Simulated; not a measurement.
# As: from a guess to a relaxed structure, part 2 of 2

Aim: relax a trial structure of As and see where it ends.

DFT PBE, scalar-relativistic, plane waves, PAW.

## (4) Full relaxation

The end of the coarse run is made exact in the group found at a tolerance of 0.06 Å and reduced to its primitive cell.

Contents of input.yaml:

```yaml
crystal:
  lattice:
    - [2.667593455, 0.0, 0.0]
    - [0.0, 5.6047332665, 0.0]
    - [0.0, 0.0, 7.5221519776]
  atoms:
    - { symbol: As, position: [0.5, 0.7556896735, 0.3177904188] }
    - { symbol: As, position: [0.5, 0.2443103265, 0.3177904188] }
    - { symbol: As, position: [0.5, 0.7556896735, 0.6822095812] }
    - { symbol: As, position: [0.5, 0.2443103265, 0.6822095812] }
    - { symbol: As, position: [0.5, 0.5, 0.0] }
basis:
  ecutwfc: 420
kpoints:
  mp_grid: { grid: [14, 8, 6] }
hamiltonian:
  xc: pbe
scf:
  occupations: { method: gaussian, width: 0.1 }
output:
  forces: true
  stress: true
  eigenvalues: true
  write_density: true
  write_potential: true
  elf: true
  volumetric_format: npy
relax:
  adjacent_minimum: "off"
  f_tol: 0.01
  max_steps: 80
  cell: { stress_tol: 0.05 }
```

On the command line:

```bash
> dft run input.yaml --threads 1 --pin off --max-ram 2560MiB --backend cpu --events-out ev --progress --plain --runs-dir out
```

Output:

```text
Warning: RAYON_NUM_THREADS=1 ignored (pool sized by the plan → 1); use --threads N
Engine: dft, aarch64-unknown-linux-gnu
Pseudopotentials: kind: paw
Pseudopotential: As, paw, valence charge 15, recommended cutoff 420 eV (normal), As.paw
Functional definition: PBE
  parameter kappa = 0.804
  parameter beta = 0.06672455060314922
  exchange = pbe_x(kappa = kappa, mu = beta*pi^2/3)
  correlation = pbe_c(beta = beta)
Crystal: 5 atoms, lattice volume = 112.465 Å³
Basis set: ecut = 420 eV, 2219 PW (Γ), exchange–correlation on 36×80×108 points (8 copies of the dense FFT grid, shifted against one another)
Bands: 45, of which v1, the nominal top of the filled ones, is band 38 counted from 1 (37 counted from 0)
Symmetry: 8 space group operations
Space group: Pmmm (ITA 47), of the structure as read, at distance tolerance 4.8e-5 Å
k-points: 160 of 672
Non-local potential: As, projectors of the file, l = 0: 2, l = 1: 2, l = 2: 3, l = 3: 1
PAW form: soft (Blöchl's): semilocal exchange-correlation on the pseudo side does not see the compensation charge
PAW one-centre angular grid: As, 590 points (default); XC on 64 Gauss nodes
Initial density: superposition of atomic densities (neutral atoms: chi_scale 0, normalization atom), corrected by the library's trained network
Initial wavefunctions: pseudopotential atomic-orbital guess
Functional: x = pbe(κ = 0.804, μ = 0.2195149727645171), c = pbe(β = 0.06672455060314922)
SCF iter   1: F=—  HF=-24279.657739 eV  |F-HF|=—  |Δ(HF+E_count)|=         —  Δρ=1.95e-3  dr2=1.64e-2  ethr=1.77e-3  ⟨swp⟩=6.4  Hψ=26152  notcnv=0  defer=8
preconditioner: auto → LDOS  [metal: Δε(μ)=0.013 eV  Ē_g=9.165 eV  σ=0.100 eV  W_gap=0.08  n_scr=28 (ndim 8)  ℏωp=17.5 eV  f_vac=0.082  D(μ)=2.39/eV (n_scr^D=10)  β→1.0]
SCF iter   2: F=—  HF=-24279.655858 eV  |F-HF|=—  |Δ(HF+E_count)|=   1.88e-3  Δρ=4.35e-4  dr2=3.76e-4  ethr=2.18e-5  ⟨swp⟩=1.9  Hψ=9349  notcnv=0  defer=56
SCF iter   3: F=—  HF=-24279.655867 eV  |F-HF|=—  |Δ(HF+E_count)|=   9.49e-6  Δρ=2.14e-4  dr2=1.13e-4  ethr=5.02e-7  ⟨swp⟩=2.0  Hψ=12930  notcnv=0  defer=56
SCF iter   4: F=—  HF=-24279.655791 eV  |F-HF|=—  |Δ(HF+E_count)|=   7.61e-5  Δρ=5.05e-5  dr2=3.68e-6  ethr=1.50e-7  ⟨swp⟩=2.0  Hψ=12923  notcnv=0  defer=56
SCF iter   5: F=—  HF=-24279.655835 eV  |F-HF|=—  |Δ(HF+E_count)|=   4.40e-5  Δρ=1.68e-5  dr2=1.69e-7  ethr=4.91e-9  ⟨swp⟩=2.0  Hψ=12297  notcnv=0  defer=56
SCF iter   6: F=-24279.655835 eV  HF=-24279.655835 eV  |F-HF|=1.56e-8  |Δ(HF+E_count)|=   1.68e-7  Δρ=6.21e-6  dr2=4.51e-8  ethr=1.33e-10  ⟨swp⟩=12.2  Hψ=47152  notcnv=0
SCF 1 converged in 6 iterations: F = -24279.655835 eV  dr2 = 4.51e-8
relax step   1: F+E_penalty+E_count = -24279.65583501 eV  Δ(F+E_penalty+E_count) = +0.000e0 eV  max|allowed force component| = 1.372e-1 eV/Å  Δτ_max = 0.0000 Å  P = -0.506 GPa  Ω = 112.465 Å³  (6 SCF iters, dr2 threshold 1.00e-7 eV, accepted)
Crystal: 5 atoms, lattice volume = 110.021 Å³
Basis set: ecut = 420 eV, 2139 PW (Γ), exchange–correlation on 36×80×108 points (8 copies of the dense FFT grid, shifted against one another)
Initial density: handed on by an earlier stage of this run
Initial wavefunctions: those handed on with the density
iter 1 solved again at ethr=7.15e-6 eV; its pass at ethr=3.10e-3 eV (dr2=5.36e-3 eV) is discarded
SCF iter   1: F=—  HF=-24279.705740 eV  |F-HF|=—  |Δ(HF+E_count)|=         —  Δρ=1.99e-3  dr2=5.37e-3  ethr=7.15e-6  ⟨swp⟩=1.8  Hψ=36770  notcnv=0
preconditioner: auto → LDOS  [metal: Δε(μ)=0.033 eV  Ē_g=9.258 eV  σ=0.100 eV  W_gap=0.18  n_scr=26 (ndim 8)  ℏωp=17.7 eV  f_vac=0.080  D(μ)=2.32/eV (n_scr^D=10)  β→1.0]
SCF iter   2: F=—  HF=-24279.705037 eV  |F-HF|=—  |Δ(HF+E_count)|=   7.04e-4  Δρ=4.48e-4  dr2=2.06e-4  ethr=7.15e-6  ⟨swp⟩=2.0  Hψ=9150  notcnv=0
SCF iter   3: F=—  HF=-24279.705103 eV  |F-HF|=—  |Δ(HF+E_count)|=   6.61e-5  Δρ=1.44e-4  dr2=5.59e-5  ethr=2.75e-7  ⟨swp⟩=2.0  Hψ=13220  notcnv=0
SCF iter   4: F=—  HF=-24279.705080 eV  |F-HF|=—  |Δ(HF+E_count)|=   2.33e-5  Δρ=6.15e-5  dr2=7.00e-6  ethr=7.45e-8  ⟨swp⟩=2.0  Hψ=13214  notcnv=0
SCF iter   5: F=—  HF=-24279.705078 eV  |F-HF|=—  |Δ(HF+E_count)|=   1.88e-6  Δρ=1.68e-5  dr2=5.10e-7  ethr=9.34e-9  ⟨swp⟩=2.0  Hψ=9094  notcnv=0
SCF iter   6: F=-24279.705078 eV  HF=-24279.705078 eV  |F-HF|=2.93e-8  |Δ(HF+E_count)|=   9.41e-8  Δρ=3.48e-6  dr2=3.60e-8  ethr=6.67e-10  ⟨swp⟩=9.9  Hψ=47831  notcnv=0
the search or the solves at the SCF's close seem to have found levels that the self-consistency loop had missed (the run counts 5). By its estimate they hold under 1e-12 electrons; where the run keeps them, the occupations were computed again with them
SCF 2 converged in 6 iterations: F = -24279.705078 eV  dr2 = 3.60e-8
relax step   2: F+E_penalty+E_count = -24279.70507758 eV  Δ(F+E_penalty+E_count) = -4.924e-2 eV  max|allowed force component| = 1.172e-1 eV/Å  Δτ_max = 0.0210 Å  P = +0.988 GPa  Ω = 110.021 Å³  energy of the carried Pulay correction = +3.328e-4 eV  (6 SCF iters, dr2 threshold 5.00e-7 eV, accepted)
Crystal: 5 atoms, lattice volume = 111.755 Å³
Basis set: ecut = 420 eV, 2191 PW (Γ), exchange–correlation on 36×80×108 points (8 copies of the dense FFT grid, shifted against one another)
iter 1 solved again at ethr=1.17e-6 eV; its pass at ethr=3.10e-3 eV (dr2=8.78e-4 eV) is discarded
SCF iter   1: F=—  HF=-24279.719287 eV  |F-HF|=—  |Δ(HF+E_count)|=         —  Δρ=9.02e-4  dr2=8.80e-4  ethr=1.17e-6  ⟨swp⟩=2.3  Hψ=36894  notcnv=0
preconditioner: auto → LDOS  [metal: Δε(μ)=0.011 eV  Ē_g=9.159 eV  σ=0.100 eV  W_gap=0.06  n_scr=26 (ndim 8)  ℏωp=17.6 eV  f_vac=0.081  D(μ)=2.32/eV (n_scr^D=10)  β→1.0]
SCF iter   2: F=—  HF=-24279.719359 eV  |F-HF|=—  |Δ(HF+E_count)|=   7.28e-5  Δρ=2.63e-4  dr2=1.61e-4  ethr=1.17e-6  ⟨swp⟩=2.0  Hψ=8832  notcnv=0
SCF iter   3: F=—  HF=-24279.719373 eV  |F-HF|=—  |Δ(HF+E_count)|=   1.38e-5  Δρ=1.52e-4  dr2=8.69e-5  ethr=2.14e-7  ⟨swp⟩=2.0  Hψ=13004  notcnv=0
SCF iter   4: F=—  HF=-24279.719351 eV  |F-HF|=—  |Δ(HF+E_count)|=   2.20e-5  Δρ=4.60e-5  dr2=8.34e-6  ethr=1.16e-7  ⟨swp⟩=2.0  Hψ=8468  notcnv=0
SCF iter   5: F=-24279.719349 eV  HF=-24279.719349 eV  |F-HF|=2.64e-7  |Δ(HF+E_count)|=   2.17e-6  Δρ=8.85e-6  dr2=3.21e-7  ethr=6.67e-10  ⟨swp⟩=7.2  Hψ=52802  notcnv=0
the search or the solves at the SCF's close seem to have found levels that the self-consistency loop had missed (the run counts 1). By its estimate they hold under 1e-12 electrons; where the run keeps them, the occupations were computed again with them
SCF 3 converged in 5 iterations: F = -24279.719349 eV  dr2 = 3.21e-7
relax step   3: F+E_penalty+E_count = -24279.71934881 eV  Δ(F+E_penalty+E_count) = -1.427e-2 eV  max|allowed force component| = 1.101e-1 eV/Å  Δτ_max = 0.0182 Å  P = -0.160 GPa  Ω = 111.755 Å³  energy of the carried Pulay correction = +9.594e-5 eV  (5 SCF iters, dr2 threshold 5.00e-7 eV, accepted)
[... 10 lines left out ...]
relax step   4: F+E_penalty+E_count = -24279.73010412 eV  Δ(F+E_penalty+E_count) = -1.076e-2 eV  max|allowed force component| = 9.848e-2 eV/Å  Δτ_max = 0.0321 Å  P = +0.074 GPa  Ω = 111.504 Å³  energy of the carried Pulay correction = +1.300e-4 eV  (6 SCF iters, dr2 threshold 5.00e-7 eV, accepted)
[... 12 lines left out ...]
relax step   5: F+E_penalty+E_count = -24279.73478966 eV  Δ(F+E_penalty+E_count) = -4.686e-3 eV  max|allowed force component| = 9.037e-3 eV/Å  Δτ_max = 0.0365 Å  P = +0.016 GPa  Ω = 112.224 Å³  energy of the carried Pulay correction = +3.253e-5 eV  (6 SCF iters, dr2 threshold 5.00e-7 eV, accepted)
[... 8 lines left out ...]
relax step   6: F+E_penalty+E_count = -24279.73533863 eV  Δ(F+E_penalty+E_count) = -5.490e-4 eV  max|allowed force component| = 5.886e-3 eV/Å  Δτ_max = 0.0078 Å  P = -0.018 GPa  Ω = 112.224 Å³  energy of the carried Pulay correction = +3.252e-5 eV  (5 SCF iters, dr2 threshold 1.01e-7 eV, accepted)
[... 9 lines left out ...]
relax step   7: F+E_penalty+E_count = -24279.73537559 eV  Δ(F+E_penalty+E_count) = -3.696e-5 eV  max|allowed force component| = 1.163e-3 eV/Å  Δτ_max = 0.0020 Å  P = +0.004 GPa  Ω = 112.163 Å³  energy of the carried Pulay correction = +4.070e-5 eV  (5 SCF iters, dr2 threshold 6.53e-9 eV, accepted)
Basis set: ecut = 420 eV, 2191 PW (Γ), exchange–correlation on 40×80×100 points (8 copies of the dense FFT grid, shifted against one another)
Initial wavefunctions: pseudopotential atomic-orbital guess (no wavefunctions were taken with the density)
iter 1 solved again at ethr=2.19e-8 eV; its pass at ethr=3.10e-3 eV (dr2=1.64e-5 eV) is discarded
SCF iter   1: F=—  HF=-24279.735331 eV  |F-HF|=—  |Δ(HF+E_count)|=         —  Δρ=3.13e-5  dr2=8.42e-8  ethr=2.19e-8  ⟨swp⟩=3.2  Hψ=42418  notcnv=0
SCF iter   2: F=—  HF=-24279.735382 eV  |F-HF|=—  |Δ(HF+E_count)|=   5.09e-5  Δρ=1.85e-6  dr2=3.40e-9  ethr=1.12e-10  ⟨swp⟩=2.0  Hψ=13213  notcnv=0
SCF iter   3: F=—  HF=-24279.735382 eV  |F-HF|=—  |Δ(HF+E_count)|=   2.05e-9  Δρ=7.60e-7  dr2=1.09e-9  ethr=4.53e-12  ⟨swp⟩=2.0  Hψ=13230  notcnv=0
SCF iter   4: F=—  HF=-24279.735382 eV  |F-HF|=—  |Δ(HF+E_count)|=  8.37e-10  Δρ=1.47e-7  dr2=2.38e-11  ethr=1.00e-12  ⟨swp⟩=4.4  Hψ=39822  notcnv=0
SCF iter   5: F=-24279.735382 eV  HF=-24279.735382 eV  |F-HF|=7.28e-12  |Δ(HF+E_count)|=    0.00e0  Δρ=3.74e-8  dr2=3.09e-12  ethr=1.00e-12  ⟨swp⟩=5.0  Hψ=31898  notcnv=0
SCF 8 converged in 5 iterations: F = -24279.735382 eV  dr2 = 3.09e-12
relax step   8: F+E_penalty+E_count = -24279.73538182 eV  Δ(F+E_penalty+E_count) = -6.234e-6 eV  max|allowed force component| = 1.135e-3 eV/Å  Δτ_max = 0.0000 Å  P = +0.005 GPa  Ω = 112.163 Å³  stress off target by 8.23e-3 GPa  SCF on the basis re-selected at this cell (its energy is not comparable with the rows above)  (5 SCF iters)
basis re-selected at this cell: Δ(F+E_penalty+E_count) = -6.234e-6 eV, ΔP = +0.001 GPa vs the last step (what re-selecting the basis moved, of the pressure what is left beyond the Pulay correction that the steps carried, after the strain that the cell walked since its last selection, with what the two solves' SCF thresholds leave and, on support functions, any second-order correction that the steps lacked; it is no measure of the basis error at this ecutwfc). The dense FFT grid was sized anew with the basis: this SCF ran on 20×40×50 points, the steps before it on 18×40×54, so part of this shift can come from that change (see relax.cell in the input reference). This SCF's stress stands 8.23e-3 GPa from its target on what of the cell is left free (relax.cell.stress_tol is 5.00e-2 GPa) and its largest allowed force component is 1.13e-3 eV/Å (relax.f_tol is 1.00e-2 eV/Å): within both
SCF converged after 5 iterations
Free energy (F): -24279.735382 eV
Harris-Foulkes:  -24279.735382 eV  (|F-HF|=7.28e-12)
Internal energy: -24279.723752 eV  (E = F + TS)
E sigma→0 (E₀):  -24279.729567 eV
Entropy (-TS):   -0.011630 eV (-2.326 meV/atom)
Fermi energy:    9.779911 eV
--- Per-component energies (eV) ---
  E_band       = -1214.422426
  E_kinetic    = 510.455578
  E_local      = -8955.984879  (includes V_loc(G=0)·N_el)
  E_nonlocal   = -3353.562590
  E_hartree    = 4907.485644
  E_xc         = -395.285905
  E_vxc        = -394.968646  (∫ρ·V_xc dr)
  E_paw        = -9173.020475  (= ΣΔE_a)
  E_vpaw       = 1164.666807  (= ΣTr[D̂ρ^β])
  E_aug_tail   = 0.000037  (compensation charges beyond the density's cutoff)
  E_ewald      = -7819.811161
  E_smearing   = -0.011630  (= −TS)
  E_closure    = -0.000000  (closes the sum)
  Σ components = -24279.735382   (vs F -24279.735382, Δ=0.00e0)
--- Forces (eV/Å), atoms counted from 1 ---
  atom   1  As     0.00000000    -0.00113490    -0.00035765
  atom   2  As    -0.00000000     0.00113490    -0.00035765
  atom   3  As     0.00000000    -0.00113490     0.00035765
  atom   4  As    -0.00000000     0.00113490     0.00035765
  atom   5  As     0.00000000     0.00000000     0.00000000
  max |Σ_I F_I| component: 1.10e-29 eV/Å
--- Stress (GPa, compression-positive) ---
        0.007045      -0.000000       0.000000
       -0.000000       0.008234      -0.000000
        0.000000      -0.000000      -0.001248
  P = ⅓ Tr σ = 0.0047 GPa (0.047 kbar)
--- Band table (eV; the first three rows and the last of 160) ---
  k-point 0: bands = ["-26.2380", "-26.2173", "-26.2148", "-26.2068", "-26.1996", "-26.1994", "-26.1774", "-26.1752", "-26.1670", "-26.1663", "-26.1613", "-26.1526", "-26.1496", "-26.1495", "-26.1460", "-26.1432", "-26.1398", "-26.1383", "-26.1309", "-26.1286", "-26.1267", "-26.1245", "-26.1239", "-26.1205", "-26.1045", "-4.7731", "-2.8218", "-2.0657", "-1.7281", "0.1033", "3.8706", "4.1269", "5.2377", "5.7539", "8.1711", "10.8170", "11.6678", "12.9460", "13.0662", "13.3963", "13.9424", "14.5508", "15.4815", "16.1495", "16.2105"]
  k-point 1: bands = ["-26.2374", "-26.2177", "-26.2140", "-26.2121", "-26.1998", "-26.1934", "-26.1776", "-26.1768", "-26.1693", "-26.1678", "-26.1587", "-26.1506", "-26.1493", "-26.1488", "-26.1462", "-26.1426", "-26.1397", "-26.1382", "-26.1325", "-26.1293", "-26.1258", "-26.1245", "-26.1241", "-26.1204", "-26.1053", "-4.7165", "-3.1531", "-1.7094", "-1.7082", "0.0455", "3.6090", "4.1959", "5.4727", "5.7753", "8.3319", "9.6871", "12.4253", "12.7032", "13.4043", "13.5179", "13.9937", "14.5460", "15.2537", "16.2187", "16.3504"]
  k-point 2: bands = ["-26.2361", "-26.2184", "-26.2174", "-26.2120", "-26.2013", "-26.1857", "-26.1791", "-26.1778", "-26.1726", "-26.1711", "-26.1555", "-26.1485", "-26.1475", "-26.1467", "-26.1463", "-26.1410", "-26.1393", "-26.1377", "-26.1353", "-26.1317", "-26.1249", "-26.1245", "-26.1243", "-26.1201", "-26.1069", "-4.5634", "-3.6069", "-1.6655", "-1.2260", "-0.0690", "3.1558", "4.3535", "5.6438", "6.1275", "8.3216", "8.9519", "11.2163", "13.2433", "14.0503", "14.1338", "14.5638", "14.8052", "14.8984", "16.2355", "16.6156"]
  k-point 159: bands = ["-26.2147", "-26.2050", "-26.2010", "-26.1923", "-26.1753", "-26.1733", "-26.1693", "-26.1673", "-26.1654", "-26.1649", "-26.1622", "-26.1550", "-26.1549", "-26.1546", "-26.1538", "-26.1526", "-26.1465", "-26.1461", "-26.1377", "-26.1199", "-26.1173", "-26.1079", "-26.0978", "-26.0938", "-26.0857", "-0.8497", "-0.3329", "0.1017", "0.7990", "3.7341", "4.1916", "4.5326", "4.9077", "5.5025", "6.9240", "7.4694", "7.9188", "8.5723", "9.3017", "11.0331", "11.2965", "12.3735", "14.2688", "14.4310", "14.7823"]
--- Relaxed structure (7 steps of the walk, 7 accepted, 1 SCFs on fresh bases) ---
  F+E_penalty+E_count = -24279.73538182 eV   max|allowed force component| = 1.135e-3 eV/Å   (the final SCF, on the basis selected at the relaxed cell)
  cell:  # Å, volume = 112.1631 Å³
    - [2.7312898316759027, 0.0, 0.0]
    - [0.0, 5.668582910676823, 0.0]
    - [0.0, 0.0, 7.244488314730228]
  atoms:
    - { symbol: As, position: [0.49999999999999994, 0.7703638664738307, 0.3163658765381548] }
    - { symbol: As, position: [0.49999999999999994, 0.22963613352616946, 0.3163658765381548] }
    - { symbol: As, position: [0.49999999999999994, 0.7703638664738307, 0.6836341234618452] }
    - { symbol: As, position: [0.49999999999999994, 0.22963613352616946, 0.6836341234618452] }
    - { symbol: As, position: [0.49999999999999994, 0.5, -2.3061531874689455e-19] }
```

Run time: 5.7 min. Hardware: 1 thread of Arm Neoverse V2, shared host; peak memory 0.77 GiB.

Relaxation path:

```csv
step,energy from step 1 (eV/cell),largest force component (eV/Å),pressure (GPa),volume (Å³)
1,0.0000,0.1372,-0.51,112.46
2,-0.0492,0.1172,0.99,110.02
3,-0.0635,0.1101,-0.16,111.75
4,-0.0743,0.0985,0.07,111.50
5,-0.0790,0.0090,0.02,112.22
6,-0.0795,0.0059,-0.02,112.22
7,-0.0795,0.0012,0.00,112.16
8,-0.0795,0.0011,0.00,112.16
```

Step 1 is the start. Step 8 repeats the geometry before it on a plane-wave basis chosen anew for that cell, so its energy need not be comparable with the rows above.

|  | before | after | change |
| --- | --- | --- | --- |
| a (Å) | 2.668 | 2.731 | +2.4 % |
| b (Å) | 5.605 | 5.669 | +1.1 % |
| c (Å) | 7.522 | 7.244 | -3.7 % |
| volume (Å³/atom) | 22.49 | 22.43 | -0.3 % |
| shortest distance (Å) | 2.668 | 2.603 | -2.4 % |
| space group (0.01 Å) | Pmmm | Pmmm | same |

The run keeps the 8 symmetry operations of the start, so it could not have lowered the symmetry.

Density in a lattice plane of the grid's cell (edges 5.67 and 7.24 Å, at 0.500 of the third edge), which holds As.

Values in e/Å³, 12 rows by 10 columns:
```
 0.02  0.04  0.09  0.25  0.90  3.05  0.90  0.25  0.09  0.04
 0.10  0.17  0.34  0.37  0.30  0.29  0.30  0.37  0.34  0.17
 0.32  0.70  6.25  3.05  0.40  0.18  0.40  3.05  6.25  0.70
 0.41  1.31 23.50 10.21  0.51  0.18  0.51 10.21 23.50  1.31
 0.21  0.41  1.48  0.94  0.25  0.11  0.25  0.94  1.48  0.41
 0.12  0.20  0.38  0.32  0.14  0.07  0.14  0.32  0.38  0.20
 0.21  0.41  1.48  0.94  0.25  0.11  0.25  0.94  1.48  0.41
 0.41  1.31 23.50 10.21  0.51  0.18  0.51 10.21 23.50  1.31
 0.32  0.70  6.25  3.05  0.40  0.18  0.40  3.05  6.25  0.70
 0.10  0.17  0.34  0.37  0.30  0.29  0.30  0.37  0.34  0.17
 0.02  0.04  0.09  0.25  0.90  3.05  0.90  0.25  0.09  0.04
 0.01  0.02  0.06  0.30  4.65 31.58  4.65  0.30  0.06  0.02
```
Columns run along the first of these edges and rows up along the second, over one cell in 10 and 12 even steps from the bottom left corner. Atoms in the plane (fractional): As at (0.77, 0.32), As at (0.23, 0.32), As at (0.77, 0.68), As at (0.23, 0.68), As at (0.50, 1.00).

ELF in the same plane.

Ten even steps from ' ' (0.01) to '@' (0.69):
```
      ..==%%@@%%++--++%%@@%%==..    
....::==++**%%%%%%%%%%%%%%**++==::..
--==**%%%%%%%%####**####%%%%%%%%**==
**##%%@@@@@@@@##++==++##@@@@@@@@%%##
@@@@@@##++##@@%%++--++%%@@##++##@@@@
@@@@%%------##@@**==**@@##------%%@@
@@%%%%==::--%%@@##==##@@%%--::==%%%%
**##%%%%##%%@@%%++--++%%@@%%##%%%%##
--==**%%@@@@%%**--..--**%%@@@@%%**==
..::++%%@@@@##==......==##@@@@%%++::
--==**%%@@@@%%**--..--**%%@@@@%%**==
**##%%%%##%%@@%%++--++%%@@%%##%%%%##
@@%%%%==::--%%@@##==##@@%%--::==%%%%
@@@@%%------##@@**==**@@##------%%@@
@@@@@@##++##@@%%++--++%%@@##++##@@@@
**##%%@@@@@@@@##++==++##@@@@@@@@%%##
--==**%%%%%%%%####**####%%%%%%%%**==
....::==++**%%%%%%%%%%%%%%**++==::..
      ..==%%@@%%++--++%%@@%%==..    
      ..==%%@@##--++--##@@%%==..    
```
Columns run along the first of these edges and rows up along the second, over one cell in 18 and 20 even steps from the bottom left corner. Atoms in the plane (fractional): As at (0.77, 0.32), As at (0.23, 0.32), As at (0.77, 0.68), As at (0.23, 0.68), As at (0.50, 1.00).

Both are smooth fields of the valence electrons: close to the nuclei they are not physical.

Outside the cores ELF peaks at 0.69 on the As–As line, 1.3 Å from As; 0.68 beside As, off the lines to its neighbours, 0.9 Å from As; 0.68 in the shell around As, 0.9 Å from As.

## (5) Changed: symmetry.detect false

Contents of input.yaml:

```yaml
crystal:
  lattice:
    - [2.7312898317, 0.0, 0.0]
    - [0.0, 5.6685829107, 0.0]
    - [0.0, 0.0, 7.2444883147]
  atoms:
    - { symbol: As, position: [0.5, 0.7703638665, 0.3163658765] }
    - { symbol: As, position: [0.5, 0.2296361335, 0.3163658765] }
    - { symbol: As, position: [0.5, 0.7703638665, 0.6836341235] }
    - { symbol: As, position: [0.5, 0.2296361335, 0.6836341235] }
    - { symbol: As, position: [0.5, 0.5, 0.0] }
  symmetry: { detect: false }
basis:
  ecutwfc: 420
kpoints:
  mp_grid: { grid: [14, 8, 6] }
hamiltonian:
  xc: pbe
scf:
  occupations: { method: gaussian, width: 0.1 }
output:
  forces: true
  eigenvalues: true
  stress: true
```

On the command line:

```bash
> dft run input.yaml --threads 1 --pin off --max-ram 2560MiB --backend cpu --events-out ev --progress --plain --runs-dir out
```

Output, shortened:

```text
Warning: RAYON_NUM_THREADS=1 ignored (pool sized by the plan → 1); use --threads N
[...]
[... 3 set-up lines as earlier in the session ...]
[...]
Crystal: 5 atoms, lattice volume = 112.163 Å³
Basis set: ecut = 420 eV, 2191 PW (Γ), exchange–correlation on 40×80×100 points (8 copies of the dense FFT grid, shifted against one another)
[...]
  atom   2  As     0.00000000     0.00112936    -0.00034634
  atom   3  As    -0.00000000    -0.00112938     0.00034636
  atom   4  As     0.00000000     0.00112938     0.00034638
  atom   5  As    -0.00000000     0.00000001    -0.00000001
[...]
--- Stress (GPa, compression-positive) ---
        0.007180       0.000000      -0.000000
        0.000000       0.008127      -0.000000
       -0.000000      -0.000000      -0.001408
  P = ⅓ Tr σ = 0.0046 GPa (0.046 kbar)
--- Band table (eV; the first three rows and the last of 340) ---
[...]
```

Wall time 1.8 min (1 thread of Arm Neoverse V2, shared host); peak memory 1.2 GiB.

```csv
run,ending,energy change,pressure (GPa),gap (eV),force (eV/Å),cycles,time
step 4,converged,0,0.0,0.00,0.00,-,5.7 min
variant,converged,0.0 meV/atom,0.0,0.00,0.00,6,1.8 min
```

The changed use of symmetry doesn't alter the result here (within 0.5 meV/atom).

## (6) Summary of results

This closing draws on all 2 parts. Changes of volume or cell count from the first structure of part 1.

| quantity | value |
| --- | --- |
| symmetry at the end (tolerance 0.05 Å) | space group Pmmm (No. 47) |
| conventional cell | a = 2.731 Å, b = 5.669 Å, c = 7.244 Å, α = 90.00°, β = 90.00°, γ = 90.00° |
| volume | 22.43 Å³/atom |
| energy over the standard state | +0.19 eV/atom |
| gap on the mesh | none (metal) |

In words: The space group Pmmm (No. 47) is kept, and the volume per atom grows by 28.3 % from the first guess. It lies above the element's standard state, so it is metastable at best. No finished test with a distortion of lower symmetry is shown, so the end may be a saddle point.
